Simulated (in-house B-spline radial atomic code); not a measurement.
# Sg⁶⁴⁺: binding energies from hole states

Aim: binding energies of the shells of Sg⁶⁴⁺, from runs with electrons taken out, set against the orbital energies of the parent.

Method: Dirac-Hartree-Fock, average of configuration, Fermi nucleus, basis-set limit. Code: in-house B-spline radial atomic code version 1.

## (1) Starting point

| Item | Value |
| --- | --- |
| element | seaborgium (Z = 106) |
| charge | +64 |
| electrons | 42 |
| configuration | [Kr] 4d6 |
| Hamiltonian | Dirac-Coulomb |
| nucleus | Fermi, rms radius 5.967 fm |

The outer shells:

[Kr] 4d6
```
[Kr] core
4d [↑↓][↑ ][↑ ][↑ ][↑ ]
```

The boxes draw the filling by Hund's rule, which heavy ions in jj coupling don't follow; these runs average over all states of the configuration.

Input settings:

```ini
Z = 106
electrons = 42.0
configuration = [Kr] 4d6
hamiltonian = dirac
method = hf
spin_polarised = False
nucleus = fermi
rms_radius = 5.966643181944908
mass_number = 269
atomic_mass = 269.128495
speed_of_light = 137.035999084
```

From the earlier run of the reference: total energy -37336.642872 hartree. Levels, eight at most:

| orbital | occupation | energy (eV) | <r> (bohr) |
| --- | --- | --- | --- |
| 3p3/2 | 4 | -10068.9 | 0.1290 |
| 3d3/2 | 4 | -9380.16 | 0.1104 |
| 3d5/2 | 6 | -9020.91 | 0.1162 |
| 4s1/2 | 2 | -5760.65 | 0.2371 |
| 4p1/2 | 2 | -5541.21 | 0.2318 |
| 4p3/2 | 4 | -4887.71 | 0.2626 |
| 4d3/2 | 2.4 | -4575.08 | 0.2499 |
| 4d5/2 | 3.6 | -4454.63 | 0.2579 |

## (2) The 3d3/2 hole

In configurations, a minus sign after the shell means j = l − 1/2 and a plus sign j = l + 1/2; the count of electrons follows.

Settings: those of step 1 with these lines changed.

```diff
@@ -1,4 +1,4 @@
 Z = 106
-electrons = 42.0
-configuration = [Kr] 4d6
+electrons = 41.0
+configuration = 1s2 2s2 2p6 3s2 3p6 3d-3 3d+6 4s2 4p6 4d6
 hamiltonian = dirac
```

Main fields of the result record, rounded:

```text
{
  "status": "converged",
  "scf [iteration, energy, orbital gradient]": [
    [1, -36804.6063563, 17.4],
    [2, -36989.3948548, 1.75],
    [3, -36991.7483956, 0.758],
    [4, -36992.200619, 0.33],
    [5, -36992.306433, 0.0409],
    [6, -36992.3080904, 0.000281],
    [7, -36992.3080904, 5.04e-06],
    [8, -36992.3080904, 7.25e-08]
  ],
  "energy [hartree]": {"total": -36992.3080904, "kinetic": 51049.0338347, "nuclear": -93985.2185653, "coulomb": 6376.13856429, "exact_exchange": -432.261924168},
  "breit [hartree]": {"gaunt": 68.09552, "retardation": -6.846415, "frequency_dependence": -1.997795},
  "qed [hartree]": {"self_energy": 65.07115, "uehling": -20.78332, "wichmann_kroll": 1.267481},
  "recoil [hartree]": 0.04151089,
  "total_with_corrections [hartree]": -36887.4599548,
  "orbitals [hartree, bohr; first row names the columns]": [
    ["name", "occ", "eps", "<r>"],
    ["1s1/2", 2.0, -6253.0323, 0.010877],
    ["2s1/2", 2.0, -1364.2182, 0.044647],
    ["2p1/2", 2.0, -1326.8823, 0.035247],
    ["2p3/2", 4.0, -1033.5271, 0.047511],
    ["3s1/2", 2.0, -466.18896, 0.11603],
    ["3p1/2", 2.0, -449.06705, 0.10786],
    ["3p3/2", 4.0, -376.60838, 0.12841],
    ["3d3/2", 3.0, -351.91556, 0.10943],
    ["3d5/2", 6.0, -338.63424, 0.11555],
    ["4s1/2", 2.0, -216.12215, 0.23556],
    ["4p1/2", 2.0, -208.11594, 0.2302],
    ["4p3/2", 4.0, -183.72958, 0.26056],
    ["4d3/2", 2.4, -172.34522, 0.248],
    ["4d5/2", 3.6, -167.92684, 0.25542]
  ],
  "sum_r [bohr^k]": {"-1": 887.1612, "1": 5.84308, "2": 1.282544},
  "energy_minus_base [hartree]": 344.334782,
  "energy_minus_base_with_corrections [hartree]": 343.743172
}
```

It took 0.42 s on 1 thread, shared host.

energy_minus_base is the energy less that of the reference run.

Radial density 4πr²n(r) and radial functions P(r) = rR(r):

| r (bohr) | 4πr²n | 3d5/2 | 4d5/2 |
| --- | --- | --- | --- |
| 0.000958 | 49.42 | 0.0001 | 0.0001 |
| 0.00137 | 72.02 | 0.0003 | 0.0002 |
| 0.00197 | 101.2 | 0.0008 | 0.0005 |
| 0.00283 | 134.1 | 0.0021 | 0.0015 |
| 0.00406 | 164.1 | 0.0058 | 0.0040 |
| 0.00582 | 181.0 | 0.0155 | 0.0106 |
| 0.00835 | 176.8 | 0.0406 | 0.0278 |
| 0.0120 | 159.4 | 0.1027 | 0.0701 |
| 0.0172 | 158.6 | 0.2453 | 0.1664 |
| 0.0247 | 191.1 | 0.5475 | 0.3671 |
| 0.0354 | 209.3 | 1.0992 | 0.7190 |
| 0.0508 | 173.9 | 1.9208 | 1.1874 |
| 0.0729 | 172.0 | 2.7575 | 1.4755 |
| 0.105 | 184.4 | 3.0114 | 0.9759 |
| 0.150 | 102.4 | 2.2583 | -0.5591 |
| 0.215 | 83.97 | 1.0026 | -2.0858 |
| 0.309 | 52.09 | 0.2124 | -1.9524 |
| 0.443 | 5.777 | 0.0167 | -0.7220 |
| 0.636 | 0.06341 | 0.0004 | -0.0849 |
| 0.912 | 3.087e-05 | 0.0000 | -0.0021 |

On the record's full grid the radial density has clear maxima near r = 0.0070, 0.035, 0.087 bohr.

X-ray form factor of the spherical density:

| sinθ/λ (1/Å) | f (electrons) |
| --- | --- |
| 0 | 41.000 |
| 0.1 | 40.906 |
| 0.2 | 40.625 |
| 0.3 | 40.163 |
| 0.4 | 39.532 |
| 0.6 | 37.816 |
| 0.8 | 35.618 |
| 1 | 33.105 |
| 1.4 | 27.808 |
| 1.8 | 23.025 |
| 2.5 | 17.189 |
| 4 | 11.225 |
| 6 | 6.591 |

## (3) The 3d5/2 hole

Settings: those of step 2 with these lines changed.

```diff
@@ -2,3 +2,3 @@
 electrons = 41.0
-configuration = 1s2 2s2 2p6 3s2 3p6 3d-3 3d+6 4s2 4p6 4d6
+configuration = 1s2 2s2 2p6 3s2 3p6 3d-4 3d+5 4s2 4p6 4d6
 hamiltonian = dirac
```

Results of the run:

```text
{
  "status": "converged",
  "scf [iteration, energy, orbital gradient]": [
    [1, -36818.9035813, 17.7],
    [2, -37002.5603144, 1.77],
    [3, -37004.9134906, 0.769],
    [4, -37005.3651188, 0.335],
    [5, -37005.4705544, 0.0423],
    [6, -37005.4722298, 0.000271],
    [7, -37005.4722298, 4.97e-06],
    [8, -37005.4722298, 6.45e-08]
  ],
  "energy [hartree]": {"total": -37005.4722298, "kinetic": 51089.5312687, "nuclear": -94046.8541176, "coulomb": 6384.59376975, "exact_exchange": -432.743150636},
  "breit [hartree]": {"gaunt": 68.28617, "retardation": -6.848914, "frequency_dependence": -1.988117},
  "qed [hartree]": {"self_energy": 65.04018, "uehling": -20.78208, "wichmann_kroll": 1.267411},
  "recoil [hartree]": 0.04147789,
  "total_with_corrections [hartree]": -36900.4561066,
  "orbitals [hartree, bohr; first row names the columns]": [
    ["name", "occ", "eps", "<r>"],
    ["1s1/2", 2.0, -6252.4395, 0.010877],
    ["2s1/2", 2.0, -1363.7534, 0.044651],
    ["2p1/2", 2.0, -1326.6256, 0.035261],
    ["2p3/2", 4.0, -1032.8826, 0.047509],
    ["3s1/2", 2.0, -466.03131, 0.11605],
    ["3p1/2", 2.0, -449.45715, 0.10786],
    ["3p3/2", 4.0, -376.25563, 0.12848],
    ["3d3/2", 4.0, -351.83427, 0.10984],
    ["3d5/2", 5.0, -338.41616, 0.11545],
    ["4s1/2", 2.0, -216.08224, 0.2356],
    ["4p1/2", 2.0, -208.12034, 0.23021],
    ["4p3/2", 4.0, -183.67496, 0.26063],
    ["4d3/2", 2.4, -172.41521, 0.24749],
    ["4d5/2", 3.6, -167.81542, 0.25577]
  ],
  "sum_r [bohr^k]": {"-1": 887.7426, "1": 5.838838, "2": 1.281799},
  "energy_minus_base [hartree]": 331.170642,
  "energy_minus_base_with_corrections [hartree]": 330.74702
}
```

Run time: 0.39 s. Hardware: 1 thread, shared host.

## (4) The 4s hole

Settings: those of step 3 with these lines changed.

```diff
@@ -2,3 +2,3 @@
 electrons = 41.0
-configuration = 1s2 2s2 2p6 3s2 3p6 3d-4 3d+5 4s2 4p6 4d6
+configuration = 1s2 2s2 2p6 3s2 3p6 3d10 4s1 4p6 4d6
 hamiltonian = dirac
```

Results of the run:

```text
{
  "status": "converged",
  "scf [iteration, energy, orbital gradient]": [
    [1, -36936.5863214, 17.5],
    [2, -37121.6946844, 1.88],
    [3, -37124.3750782, 0.807],
    [4, -37124.8816427, 0.348],
    [5, -37124.9970673, 0.0468],
    [6, -37124.9991623, 0.000326],
    [7, -37124.9991624, 4.8e-06],
    [8, -37124.9991624, 5.89e-08]
  ],
  "energy [hartree]": {"total": -37124.9991624, "kinetic": 51106.167252, "nuclear": -94271.7446787, "coulomb": 6478.14932967, "exact_exchange": -437.571065354},
  "breit [hartree]": {"gaunt": 68.45102, "retardation": -6.875889, "frequency_dependence": -1.999128},
  "qed [hartree]": {"self_energy": 64.69292, "uehling": -20.65771, "wichmann_kroll": 1.260433},
  "recoil [hartree]": 0.04131794,
  "total_with_corrections [hartree]": -37020.0861917,
  "orbitals [hartree, bohr; first row names the columns]": [
    ["name", "occ", "eps", "<r>"],
    ["1s1/2", 2.0, -6249.1502, 0.010877],
    ["2s1/2", 2.0, -1360.0032, 0.044664],
    ["2p1/2", 2.0, -1322.9097, 0.035262],
    ["2p3/2", 4.0, -1029.3509, 0.047532],
    ["3s1/2", 2.0, -463.56347, 0.11639],
    ["3p1/2", 2.0, -446.80937, 0.10812],
    ["3p3/2", 4.0, -374.29069, 0.12879],
    ["3d3/2", 4.0, -349.12465, 0.11025],
    ["3d5/2", 6.0, -335.88308, 0.11604],
    ["4s1/2", 1.0, -215.37743, 0.23623],
    ["4p1/2", 2.0, -206.93164, 0.23107],
    ["4p3/2", 4.0, -182.72752, 0.26171],
    ["4d3/2", 2.4, -171.52712, 0.24866],
    ["4d5/2", 3.6, -167.04715, 0.25667]
  ],
  "sum_r [bohr^k]": {"-1": 889.8609, "1": 5.739159, "2": 1.244043},
  "energy_minus_base [hartree]": 211.64371,
  "energy_minus_base_with_corrections [hartree]": 211.116935
}
```

Run time: 0.4 s. Hardware: 1 thread, shared host.

## (5) The 4p1/2 hole

Settings: those of step 4 with these lines changed.

```diff
@@ -2,3 +2,3 @@
 electrons = 41.0
-configuration = 1s2 2s2 2p6 3s2 3p6 3d10 4s1 4p6 4d6
+configuration = 1s2 2s2 2p6 3s2 3p6 3d10 4s2 4p-1 4p+4 4d6
 hamiltonian = dirac
```

Results of the run:

```text
{
  "status": "converged",
  "scf [iteration, energy, orbital gradient]": [
    [1, -36944.1998108, 17.5],
    [2, -37129.7838376, 1.88],
    [3, -37132.4496585, 0.809],
    [4, -37132.954055, 0.349],
    [5, -37133.0691349, 0.0466],
    [6, -37133.0712123, 0.000324],
    [7, -37133.0712124, 4.31e-06],
    [8, -37133.0712124, 4.52e-08]
  ],
  "energy [hartree]": {"total": -37133.0712124, "kinetic": 51117.5519388, "nuclear": -94286.1125256, "coulomb": 6473.7698524, "exact_exchange": -438.28047788},
  "breit [hartree]": {"gaunt": 68.27982, "retardation": -6.866069, "frequency_dependence": -2.0089},
  "qed [hartree]": {"self_energy": 64.95456, "uehling": -20.74327, "wichmann_kroll": 1.264655},
  "recoil [hartree]": 0.04173298,
  "total_with_corrections [hartree]": -37028.1486849,
  "orbitals [hartree, bohr; first row names the columns]": [
    ["name", "occ", "eps", "<r>"],
    ["1s1/2", 2.0, -6249.618, 0.010877],
    ["2s1/2", 2.0, -1360.2891, 0.044656],
    ["2p1/2", 2.0, -1322.9906, 0.035266],
    ["2p3/2", 4.0, -1029.5505, 0.047529],
    ["3s1/2", 2.0, -463.7903, 0.11627],
    ["3p1/2", 2.0, -446.75449, 0.10822],
    ["3p3/2", 4.0, -374.40797, 0.12879],
    ["3d3/2", 4.0, -349.1817, 0.11022],
    ["3d5/2", 6.0, -335.98385, 0.11603],
    ["4s1/2", 2.0, -214.99541, 0.23638],
    ["4p1/2", 1.0, -207.39152, 0.23089],
    ["4p3/2", 4.0, -182.96797, 0.26152],
    ["4d3/2", 2.4, -171.34655, 0.24875],
    ["4d5/2", 3.6, -167.15208, 0.25658]
  ],
  "sum_r [bohr^k]": {"-1": 889.999, "1": 5.743378, "2": 1.24577},
  "energy_minus_base [hartree]": 203.57166,
  "energy_minus_base_with_corrections [hartree]": 203.054441
}
```

Wall time 0.4 s (1 thread, shared host).

## (6) The 4p3/2 hole

Settings: those of step 5 with these lines changed.

```diff
@@ -2,3 +2,3 @@
 electrons = 41.0
-configuration = 1s2 2s2 2p6 3s2 3p6 3d10 4s2 4p-1 4p+4 4d6
+configuration = 1s2 2s2 2p6 3s2 3p6 3d10 4s2 4p-2 4p+3 4d6
 hamiltonian = dirac
```

Results of the run:

```text
{
  "status": "converged",
  "scf [iteration, energy, orbital gradient]": [
    [1, -36969.2226987, 17.5],
    [2, -37153.7492539, 1.87],
    [3, -37156.4424776, 0.805],
    [4, -37156.9510208, 0.347],
    [5, -37157.0666389, 0.0469],
    [6, -37157.0687664, 0.000364],
    [7, -37157.0687665, 4.8e-06],
    [8, -37157.0687665, 6.07e-08]
  ],
  "energy [hartree]": {"total": -37157.0687665, "kinetic": 51219.0621923, "nuclear": -94427.4738711, "coulomb": 6490.52213237, "exact_exchange": -439.179220101},
  "breit [hartree]": {"gaunt": 68.4946, "retardation": -6.866304, "frequency_dependence": -1.959884},
  "qed [hartree]": {"self_energy": 64.98114, "uehling": -20.77404, "wichmann_kroll": 1.266851},
  "recoil [hartree]": 0.04141748,
  "total_with_corrections [hartree]": -37051.8849845,
  "orbitals [hartree, bohr; first row names the columns]": [
    ["name", "occ", "eps", "<r>"],
    ["1s1/2", 2.0, -6248.6527, 0.010877],
    ["2s1/2", 2.0, -1359.7244, 0.044659],
    ["2p1/2", 2.0, -1322.5578, 0.035262],
    ["2p3/2", 4.0, -1028.9596, 0.047537],
    ["3s1/2", 2.0, -463.35498, 0.11631],
    ["3p1/2", 2.0, -446.50931, 0.10813],
    ["3p3/2", 4.0, -373.93931, 0.12897],
    ["3d3/2", 4.0, -348.80991, 0.11027],
    ["3d5/2", 6.0, -335.55366, 0.11607],
    ["4s1/2", 2.0, -214.80711, 0.23639],
    ["4p1/2", 2.0, -206.98205, 0.23113],
    ["4p3/2", 3.0, -182.8338, 0.26154],
    ["4d3/2", 2.4, -171.40995, 0.2488],
    ["4d5/2", 3.6, -166.80737, 0.25681]
  ],
  "sum_r [bohr^k]": {"-1": 891.3332, "1": 5.71525, "2": 1.230165},
  "energy_minus_base [hartree]": 179.574106,
  "energy_minus_base_with_corrections [hartree]": 179.318142
}
```

It took 0.4 s on 1 thread, shared host.

## (7) The 4d hole

Settings: those of step 6 with these lines changed.

```diff
@@ -2,3 +2,3 @@
 electrons = 41.0
-configuration = 1s2 2s2 2p6 3s2 3p6 3d10 4s2 4p-2 4p+3 4d6
+configuration = 1s2 2s2 2p6 3s2 3p6 3d10 4s2 4p6 4d5
 hamiltonian = dirac
```

Results of the run:

```text
{
  "status": "converged",
  "scf [iteration, energy, orbital gradient]": [
    [1, -36982.3126822, 17.2],
    [2, -37167.9797329, 1.86],
    [3, -37170.6034935, 0.801],
    [4, -37171.1019851, 0.346],
    [5, -37171.2162978, 0.046],
    [6, -37171.2183128, 0.000272],
    [7, -37171.2183129, 5.38e-06],
    [8, -37171.2183129, 6.76e-08]
  ],
  "energy [hartree]": {"total": -37171.2183129, "kinetic": 51240.7784696, "nuclear": -94459.296304, "coulomb": 6488.73828909, "exact_exchange": -441.438767601},
  "breit [hartree]": {"gaunt": 68.61078, "retardation": -6.889167, "frequency_dependence": -1.992723},
  "qed [hartree]": {"self_energy": 65.02992, "uehling": -20.77418, "wichmann_kroll": 1.26693},
  "recoil [hartree]": 0.04150343,
  "total_with_corrections [hartree]": -37065.9252381,
  "orbitals [hartree, bohr; first row names the columns]": [
    ["name", "occ", "eps", "<r>"],
    ["1s1/2", 2.0, -6248.4532, 0.010877],
    ["2s1/2", 2.0, -1359.8294, 0.044661],
    ["2p1/2", 2.0, -1322.5678, 0.035265],
    ["2p3/2", 4.0, -1029.1011, 0.047534],
    ["3s1/2", 2.0, -463.51308, 0.11629],
    ["3p1/2", 2.0, -446.62648, 0.10812],
    ["3p3/2", 4.0, -374.12151, 0.12881],
    ["3d3/2", 4.0, -348.91476, 0.11026],
    ["3d5/2", 6.0, -335.67591, 0.11606],
    ["4s1/2", 2.0, -215.06172, 0.2364],
    ["4p1/2", 2.0, -206.98823, 0.23112],
    ["4p3/2", 4.0, -182.79282, 0.26164],
    ["4d3/2", 2.0, -171.49412, 0.24874],
    ["4d5/2", 3.0, -167.02484, 0.25673]
  ],
  "sum_r [bohr^k]": {"-1": 891.6334, "1": 5.72246, "2": 1.233735},
  "energy_minus_base [hartree]": 165.424559,
  "energy_minus_base_with_corrections [hartree]": 165.277888
}
```

It took 0.38 s on 1 thread, shared host.

## (8) Binding energies

| hole | ΔSCF (eV) | with Breit, QED, recoil (eV) | −ε of the parent (eV) | −ε less ΔSCF (eV) |
| --- | --- | --- | --- | --- |
| 3d3/2 | 9369.83 | 9353.73 | 9380.16 | 10.34 |
| 3d5/2 | 9011.61 | 9000.08 | 9020.91 | 9.29 |
| 4s | 5759.12 | 5744.78 | 5760.65 | 1.53 |
| 4p1/2 | 5539.47 | 5525.39 | 5541.21 | 1.74 |
| 4p3/2 | 4886.46 | 4879.50 | 4887.71 | 1.25 |
| 4d | 4501.43 | 4497.44 | - | - |

Every ΔSCF value lies below −ε, since the other electrons relax into the hole: by 10.3 eV for 3d3/2 and 1.25 eV for 4p3/2. The spin-orbit splitting of the 3d hole is 353.64 eV with those corrections. Two partly filled shells share a symmetry and can mix in the average, which may lower the energy, in these hole states: 3d3/2; 3d5/2. A dash stands where an open shell is averaged over j, so that no single parent level belongs to the hole. Values are for the free ion, measured from the vacuum level.
